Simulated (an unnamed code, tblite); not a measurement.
**The cluster In₃N₄−: a ladder of methods and basis sets**

How do method and basis change the picture of the cluster In₃N₄− (singlet)?

The runs use the unnamed code, Gaussian basis; as each input shows.

Plan: GFN1-xTB, GFN2-xTB, PBE-D4/def2-TZVPD, r2SCAN-D4/def2-TZVPD, PBE-QIDH/def2-TZVPD, CAM-B3LYP-D4/def2-TZVPD, PBE-D4/def2-SVPD, PBE0-D4/def2-SVPD, CCSD(T)/def2-SVPD, MP2/def2-TZVPD, RPA/def2-TZVPD.

4 further runs of the same task are left out: 4 set aside as unsound or not needed.

### 1 The structure

The geometry is that of the singlet, from an earlier relaxation (B3LYP-D4/def2-SVPD). At that level it is the lowest of the isomers that a small search found.

7 atoms, charge -1, spin multiplicity 1.

Bond lengths: In1–N6 2.307 Å, In1–N7 2.307 Å, In2–N5 2.307 Å, In2–N7 2.307 Å, In3–N5 2.307 Å, In3–N6 2.307 Å, N4–N5 1.328 Å, N4–N6 1.328 Å, N4–N7 1.328 Å. Angles: N6–In1–N7 59.8°, N5–In2–N7 59.8°, N5–In3–N6 59.8°, N5–N4–N6 120.0°, N5–N4–N7 120.0°, N6–N4–N7 120.0°, In2–N5–In3 179.6°, In2–N5–N4 90.1°, In3–N5–N4 90.1°, In1–N6–In3 179.6°, In1–N6–N4 90.1°, In3–N6–N4 90.1°, In1–N7–In2 179.6°, In1–N7–N4 90.1°, In2–N7–N4 90.1°.

In takes a core potential in the def2 sets. No spin-orbit coupling is included. The ion is computed in the gas phase, without counter-ions or solvent.

PBE0-D4/def2-TZVPD was run before; its log isn't repeated, and its numbers join the tables.

### 2 GFN1-xTB

Tight binding, by tblite at 300 K electronic temperature and without a spin-polarisation term:

```python
tblite.interface.Calculator('GFN1-xTB', numbers, positions, charge=-1, uhf=0).singlepoint()
```

Energy -477.4601 eV, HOMO -3.94 eV, LUMO -1.88 eV.

### 3 GFN2-xTB

Tight binding, by tblite at 300 K electronic temperature and without a spin-polarisation term:

```python
tblite.interface.Calculator('GFN2-xTB', numbers, positions, charge=-1, uhf=0).singlepoint()
```

Energy -424.9144 eV, HOMO -3.43 eV, LUMO -0.62 eV.

### 4 PBE-D4/def2-TZVPD

start.molden holds the orbitals of an earlier run on this state, given as this run's starting guess.

in.yaml reads:

```yaml
crystal:
  periodic: [false, false, false]
  atoms:
    - {symbol: In, position_ang: [-0.310665, -1.818808, 1.921143]}
    - {symbol: In, position_ang: [-1.570693, -0.053098, -2.150900]}
    - {symbol: In, position_ang: [1.887783, 1.865839, 0.225348]}
    - {symbol: N, position_ang: [-0.001456, 0.001412, 0.000976]}
    - {symbol: N, position_ang: [0.154266, 0.907141, -0.957206]}
    - {symbol: N, position_ang: [0.782275, 0.026959, 1.072469]}
    - {symbol: N, position_ang: [-0.941501, -0.929445, -0.111829]}
basis:
  gaussian: {orbitals: def2-TZVPD, initial_orbitals: start.molden}
total_charge: -1
hamiltonian: {xc: pbe, dispersion: d4}
scf: {omitted_lower_state_checks: [starts]}
output: {orbitals: {seedname: orbitals}}
```

On the command line:

```
> dft run in.yaml --threads 4 --pin off --events-out ev --progress --plain --max-ram 8704MiB
```

The program printed:

```text
Functional definition: PBE
  name "PBE"
  cite "Perdew, Burke & Ernzerhof, Phys. Rev. Lett. 77, 3865 (1996) doi:10.1103/PhysRevLett.77.3865"
  parent pbe
  parameter kappa = 0.804
  parameter beta = 0.06672455060314922
  exchange = pbe_x(kappa = kappa, mu = beta*pi^2/3)
  correlation = pbe_c(beta = beta)
these checks for a lower state are left out or cut short: starts
2009 factors; their error is unknown
mean field evaluation 1: about -21479.2006 eV, gradient 1.1e1 eV
mean field evaluation 2: about -21479.4398 eV, gradient 2.8e-1 eV
mean field evaluation 4: about -21479.4300 eV, gradient 1.9e-1 eV
mean field -21479.43006007 eV, -789.3544954268 hartree, gradient 7.4e-5 eV, S^2 0.000000; 0 other end points of the search recorded, 0 dependent functions left out
reference -21479.43010691 eV, -789.3544971484 hartree; 46, 46 occupied and 270, 270 virtual orbitals, 2009 factors
Total energy: -21479.83979690 eV, -789.3695529777 hartree
Checks for a lower state left out: starts
```

It took 4.5 s on 4 threads of Arm Neoverse V2, shared host; peak memory 0.68 GiB.

From the report: HOMO -0.80 eV, LUMO 1.12 eV.

### 5 r2SCAN-D4/def2-TZVPD

Changes to in.yaml since step 4:

```diff
@@ -13,4 +13,4 @@
 total_charge: -1
-hamiltonian: {xc: pbe, dispersion: d4}
+hamiltonian: {xc: r2scan, dispersion: d4}
 scf: {omitted_lower_state_checks: [starts]}
-output: {orbitals: {seedname: orbitals}}
+output: {forces: true, orbitals: {seedname: orbitals}}
```

Launched as before.

The program printed, cut to the lines that bear on the results:

```text
Functional definition: r2SCAN
  name "r2SCAN"
  cite "Furness, Kaplan, Ning, Perdew & Sun, J. Phys. Chem. Lett. 11, 8208 (2020) doi:10.1021/acs.jpclett.0c02405"
  cite "Furness, Kaplan, Ning, Perdew & Sun, J. Phys. Chem. Lett. 11, 9248 (2020) doi:10.1021/acs.jpclett.0c03077"
  parent r2scan
[...]
2009 factors; their error is unknown
[...]
mean field -21487.96721989 eV, -789.6682302638 hartree, gradient 1.8e-5 eV, S^2 0.000000; 0 other end points of the search recorded, 0 dependent functions left out
[...]
reference -21487.96723679 eV, -789.6682308848 hartree; 46, 46 occupied and 270, 270 virtual orbitals, 2009 factors
Total energy: -21488.05338412 eV, -789.6713967408 hartree
Atom 0 at    -0.310665    -1.818808     1.921143 Å, force     0.062823     0.375949    -0.395290 eV/Å
Atom 1 at    -1.570693    -0.053098    -2.150900 Å, force     0.323066     0.012168     0.444589 eV/Å
Atom 2 at     1.887783     1.865839     0.225348 Å, force    -0.390432    -0.383473    -0.046025 eV/Å
Atom 3 at    -0.001456     0.001412     0.000976 Å, force    -0.007230     0.004853     0.005704 eV/Å
Atom 4 at     0.154266     0.907141    -0.957206 Å, force     0.020357     0.089854    -0.100834 eV/Å
Atom 5 at     0.782275     0.026959     1.072469 Å, force     0.083565    -0.000648     0.105987 eV/Å
Atom 6 at    -0.941501    -0.929445    -0.111829 Å, force    -0.092149    -0.098704    -0.014132 eV/Å
Dipole moment:     0.000608    -0.000608    -0.000531 e Å
Checks for a lower state left out: starts
```

Run time: 12 s. Hardware: 4 threads of Arm Neoverse V2, shared host; peak memory 0.73 GiB.

HOMO -0.97 eV, LUMO 1.27 eV.

### 6 PBE-QIDH/def2-TZVPD

Changes to in.yaml since step 5:

```diff
@@ -13,4 +13,3 @@
 total_charge: -1
-hamiltonian: {xc: r2scan, dispersion: d4}
+hamiltonian: {xc: {name: PBE-QIDH}}
 scf: {omitted_lower_state_checks: [starts]}
-output: {forces: true, orbitals: {seedname: orbitals}}
```

The command is unchanged.

The program printed, cut to the lines that bear on the results:

```text
Functional definition: PBE-QIDH
  name "PBE-QIDH"
  cite "Brémond, Sancho-García, Pérez-Jiménez & Adamo, J. Chem. Phys. 141, 031101 (2014) doi:10.1063/1.4890314"
  cite "Perdew, Burke & Ernzerhof, Phys. Rev. Lett. 77, 3865 (1996) doi:10.1103/PhysRevLett.77.3865"
[...]
2507 factors; integrals over basis functions are off by at most 3.0e-4 eV
[...]
mean field -21442.92645368 eV, -788.0130126352 hartree, gradient 1.5e-6 eV, S^2 0.000000; 0 other end points of the search recorded, 0 dependent functions left out
16 core orbitals not correlated: weight in the atoms' cores, before any rotation towards them, 1.000 or more for the frozen orbitals, at most 0.000 for the correlated occupied ones
reference -21442.92646907 eV, -788.0130132007 hartree; 30, 30 occupied and 270, 270 virtual orbitals, 2507 factors
second order -52.37929927 eV of doubles, -0.00000000 eV of singles
Total energy: -21460.38623549 eV, -788.6546477820 hartree
Checks for a lower state left out: starts
```

Wall time 17 s (4 threads of Arm Neoverse V2, shared host); peak memory 1.6 GiB.

### 7 CAM-B3LYP-D4/def2-TZVPD

Changes to in.yaml since step 6:

```diff
@@ -13,3 +13,4 @@
 total_charge: -1
-hamiltonian: {xc: {name: PBE-QIDH}}
+hamiltonian: {xc: {name: CAM-B3LYP}, dispersion: d4}
 scf: {omitted_lower_state_checks: [starts]}
+output: {orbitals: {seedname: orbitals}}
```

The command is unchanged.

The program printed, cut to the lines that bear on the results:

```text
Functional definition: CAM-B3LYP
  name "CAM-B3LYP"
  cite "Yanai, Tew & Handy, Chem. Phys. Lett. 393, 51 (2004) doi:10.1016/j.cplett.2004.06.011"
  cite "Iikura, Tsuneda, Yanai & Hirao, J. Chem. Phys. 115, 3540 (2001) doi:10.1063/1.1383587"
  cite "Becke, Phys. Rev. A 38, 3098 (1988) doi:10.1103/PhysRevA.38.3098"
  cite "Lee, Yang & Parr, Phys. Rev. B 37, 785 (1988) doi:10.1103/PhysRevB.37.785"
  cite "Vosko, Wilk & Nusair, Can. J. Phys. 58, 1200 (1980) doi:10.1139/p80-159"
[...]
  # Exact exchange under (alpha + beta erf(omega r))/r, Becke's under what is left of 1/r.
[...]
2234 factors; their error is unknown
622 factors; integrals over basis functions are off by at most 3.2e-5 eV
[...]
mean field -21480.39062064 eV, -789.3897953768 hartree, gradient 1.5e-5 eV, S^2 0.000000; 0 other end points of the search recorded, 0 dependent functions left out
reference -21480.39073623 eV, -789.3897996245 hartree; 46, 46 occupied and 270, 270 virtual orbitals, 2234 factors
Total energy: -21480.76486009 eV, -789.4035484231 hartree
Checks for a lower state left out: starts
```

Wall time 12 s (4 threads of Arm Neoverse V2, shared host); peak memory 1.8 GiB.

Report: HOMO -2.71 eV, LUMO 2.50 eV.

### 8 PBE-D4/def2-SVPD

Changes to in.yaml since step 7:

```diff
@@ -11,5 +11,5 @@
 basis:
-  gaussian: {orbitals: def2-TZVPD, initial_orbitals: start.molden}
+  gaussian: {orbitals: def2-SVPD, initial_orbitals: start.molden}
 total_charge: -1
-hamiltonian: {xc: {name: CAM-B3LYP}, dispersion: d4}
+hamiltonian: {xc: pbe, dispersion: d4}
 scf: {omitted_lower_state_checks: [starts]}
```

Launched as before.

The program printed:

```text
Functional definition: PBE
  name "PBE"
  cite "Perdew, Burke & Ernzerhof, Phys. Rev. Lett. 77, 3865 (1996) doi:10.1103/PhysRevLett.77.3865"
  parent pbe
  parameter kappa = 0.804
  parameter beta = 0.06672455060314922
  exchange = pbe_x(kappa = kappa, mu = beta*pi^2/3)
  correlation = pbe_c(beta = beta)
these checks for a lower state are left out or cut short: starts
1759 factors; their error is unknown
mean field evaluation 1: about -21472.1267 eV, gradient 3.7e1 eV
mean field evaluation 2: about -21472.5661 eV, gradient 8.4e-1 eV
mean field evaluation 4: about -21472.5097 eV, gradient 3.2e-1 eV
mean field evaluation 8: about -21472.5099 eV, gradient 1.7e-5 eV
mean field -21472.50989648 eV, -789.1001841056 hartree, gradient 1.7e-5 eV, S^2 0.000000; 0 other end points of the search recorded, 0 dependent functions left out
reference -21472.50994049 eV, -789.1001857231 hartree; 46, 46 occupied and 130, 130 virtual orbitals, 1759 factors
Total energy: -21472.91963048 eV, -789.1152415524 hartree
Checks for a lower state left out: starts
```

Wall time 2.6 s (4 threads of Arm Neoverse V2, shared host).

HOMO -0.83 eV, LUMO 1.17 eV.

### 9 PBE0-D4/def2-SVPD

Changes to in.yaml since step 8:

```diff
@@ -13,3 +13,3 @@
 total_charge: -1
-hamiltonian: {xc: pbe, dispersion: d4}
+hamiltonian: {xc: pbe0, dispersion: d4}
 scf: {omitted_lower_state_checks: [starts]}
```

The command is unchanged.

The program printed:

```text
Functional definition: PBE0
  name "PBE0"
  cite "Adamo & Barone, J. Chem. Phys. 110, 6158 (1999) doi:10.1063/1.478522"
  cite "Perdew, Burke & Ernzerhof, Phys. Rev. Lett. 77, 3865 (1996) doi:10.1103/PhysRevLett.77.3865"
  parent pbe
  parameter a = 0.25
  parameter kappa = 0.804
  parameter beta = 0.06672455060314922
  exchange = (1 - a)*pbe_x(kappa = kappa, mu = beta*pi^2/3) + a*exact_x
  correlation = pbe_c(beta = beta)
these checks for a lower state are left out or cut short: starts
1945 factors; their error is unknown
mean field evaluation 1: about -21470.8990 eV, gradient 3.6e1 eV
mean field evaluation 2: about -21471.1208 eV, gradient 3.7e-1 eV
mean field evaluation 4: about -21471.3324 eV, gradient 3.5e-1 eV
mean field evaluation 8: about -21471.3326 eV, gradient 1.3e-5 eV
mean field -21471.33259475 eV, -789.0569190653 hartree, gradient 1.3e-5 eV, S^2 0.000000; 0 other end points of the search recorded, 0 dependent functions left out
reference -21471.33262822 eV, -789.0569202952 hartree; 46, 46 occupied and 130, 130 virtual orbitals, 1945 factors
Total energy: -21471.68575162 eV, -789.0698973407 hartree
Checks for a lower state left out: starts
```

Wall time 4 s (4 threads of Arm Neoverse V2, shared host); peak memory 0.74 GiB.

HOMO -1.66 eV, LUMO 1.83 eV.

### 10 CCSD(T)/def2-SVPD

Changes to in.yaml since step 9:

```diff
@@ -13,3 +13,3 @@
 total_charge: -1
-hamiltonian: {xc: pbe0, dispersion: d4}
+correlation: {method: ccsd_t}
 scf: {omitted_lower_state_checks: [starts]}
```

Launched as before.

The program printed, cut to the lines that bear on the results:

```text
Functional definition: HF
  name "HF"
  cite "Fock, Z. Phys. 61, 126 (1930) doi:10.1007/BF01340294"
  parent pbe
[...]
2061 factors; integrals over basis functions are off by at most 1.0e-3 eV
[...]
mean field -21367.31062339 eV, -785.2341821262 hartree, gradient 2.5e-6 eV, S^2 0.000000; 0 other end points of the search recorded, 0 dependent functions left out
16 core orbitals not correlated: weight in the atoms' cores, before any rotation towards them, 1.000 or more for the frozen orbitals, at most 0.000 for the correlated occupied ones
reference -21367.31062339 eV, -785.2341821262 hartree; 30, 30 occupied and 130, 130 virtual orbitals, 2061 factors
second order -26.53115501 eV of doubles, -0.00000000 eV of singles
cycle   1  -25.12125303 eV  change     1.4e0 eV  update   2.2e-1
[...]
cycle  12  -26.64412348 eV  change   -1.5e-5 eV  update   1.7e-5
perturbative correction -1.61272478 eV, -0.0592665424 hartree
Total energy: -21395.56747165 eV, -786.2726021465 hartree
Checks for a lower state left out: starts
```

Wall time 2.1 min (4 threads of Arm Neoverse V2, shared host); peak memory 2.7 GiB.

Report: Hartree-Fock HOMO -3.53 eV, LUMO 4.17 eV; T1 0.020.

### 11 MP2/def2-TZVPD

Changes to in.yaml since step 10:

```diff
@@ -11,5 +11,5 @@
 basis:
-  gaussian: {orbitals: def2-SVPD, initial_orbitals: start.molden}
+  gaussian: {orbitals: def2-TZVPD, initial_orbitals: start.molden}
 total_charge: -1
-correlation: {method: ccsd_t}
+correlation: {method: mp2}
 scf: {omitted_lower_state_checks: [starts]}
```

Launched as before.

The program printed:

```text
Functional definition: HF
  name "HF"
  cite "Fock, Z. Phys. 61, 126 (1930) doi:10.1007/BF01340294"
  parent pbe
  exchange = exact_x
  correlation = 0
these checks for a lower state are left out or cut short: starts
2507 factors; integrals over basis functions are off by at most 3.0e-4 eV
mean field evaluation 1: about -21372.3594 eV, gradient 3.0e1 eV
mean field evaluation 2: about -21374.0957 eV, gradient 1.9e0 eV
mean field evaluation 4: about -21374.3698 eV, gradient 1.2e0 eV
mean field evaluation 8: about -21374.3724 eV, gradient 1.1e-4 eV
mean field -21374.37238843 eV, -785.4936972048 hartree, gradient 2.5e-6 eV, S^2 0.000000; 0 other end points of the search recorded, 0 dependent functions left out
16 core orbitals not correlated: weight in the atoms' cores, before any rotation towards them, 1.000 or more for the frozen orbitals, at most 0.000 for the correlated occupied ones
reference -21374.37238843 eV, -785.4936972048 hartree; 30, 30 occupied and 270, 270 virtual orbitals, 2507 factors
second order -45.91194232 eV of doubles, -0.00000000 eV of singles
Total energy: -21420.28433075 eV, -787.1809299649 hartree
Checks for a lower state left out: starts
```

It took 12 s on 4 threads of Arm Neoverse V2, shared host; peak memory 1.6 GiB.

Hartree-Fock HOMO -3.51 eV, LUMO 3.67 eV.

### 12 RPA/def2-TZVPD

Changes to in.yaml since step 11:

```diff
@@ -13,4 +13,4 @@
 total_charge: -1
-correlation: {method: mp2}
+hamiltonian: {xc: pbe}
+correlation: {method: rpa}
 scf: {omitted_lower_state_checks: [starts]}
-output: {orbitals: {seedname: orbitals}}
```

Same command.

The program printed, cut to the lines that bear on the results:

```text
Functional definition: PBE
  name "PBE"
  cite "Perdew, Burke & Ernzerhof, Phys. Rev. Lett. 77, 3865 (1996) doi:10.1103/PhysRevLett.77.3865"
  parent pbe
[...]
2507 factors; integrals over basis functions are off by at most 3.0e-4 eV
[...]
mean field -21479.43003684 eV, -789.3544945733 hartree, gradient 1.8e-6 eV, S^2 0.000000; 0 other end points of the search recorded, 0 dependent functions left out
16 core orbitals not correlated: weight in the atoms' cores, before any rotation towards them, 1.000 or more for the frozen orbitals, at most 0.000 for the correlated occupied ones
reference -21370.99884824 eV, -785.3697218894 hartree; 30, 30 occupied and 270, 270 virtual orbitals, 2507 factors
Total energy: -21436.04441896 eV, -787.7601025239 hartree
Checks for a lower state left out: starts
```

Run time: 19 s. Hardware: 4 threads of Arm Neoverse V2, shared host; peak memory 1.6 GiB.

### 13 Levels side by side

```csv
level,functions,HOMO (eV),LUMO (eV),gap (eV),time
PBE-D4/def2-SVPD,176,-0.83,1.17,2.00,2.6 s
PBE-D4/def2-TZVPD,316,-0.80,1.12,1.93,4.5 s
r2SCAN-D4/def2-TZVPD,316,-0.97,1.27,2.25,12 s
PBE0-D4/def2-SVPD,176,-1.66,1.83,3.49,4 s
PBE0-D4/def2-TZVPD,316,-1.62,1.75,3.38,12 s
CAM-B3LYP-D4/def2-TZVPD,316,-2.71,2.50,5.21,12 s
```

Energy pieces by basis (eV):

```
     basis           HF  MP2 correlation  CCSD correlation      (T)              total
 def2-SVPD  -21367.3106         -26.5312          -26.6441  -1.6127        -21395.5675
def2-TZVPD  -21374.3724         -45.9119                             -21420.2843 (MP2)
```

The correlation energy is far from converged in these sets, so it jumps between bases; where outer-core shells are correlated, the sets cover them unevenly.

### 14 Results

| quantity | value |
| --- | --- |
| gap in def2-TZVPD, named functionals, smallest and largest | 1.93 eV (PBE-D4), 5.21 eV (CAM-B3LYP-D4) |
| correlation energy, CCSD(T)/def2-SVPD | -28.26 eV |
| correlation energy, MP2/def2-TZVPD | -45.91 eV |
| PBE0 total energy, smallest basis above largest | 6.89 eV (def2-SVPD, def2-TZVPD) |

What this shows: Orbital gaps of the named functionals in def2-TZVPD span 1.93 eV (PBE-D4) to 5.21 eV (CAM-B3LYP-D4); exact exchange widens it.

The slowest run with a step of its own, CCSD(T)/def2-SVPD, took 2.1 min; the quickest functional in def2-TZVPD took 4.5 s (shared host).
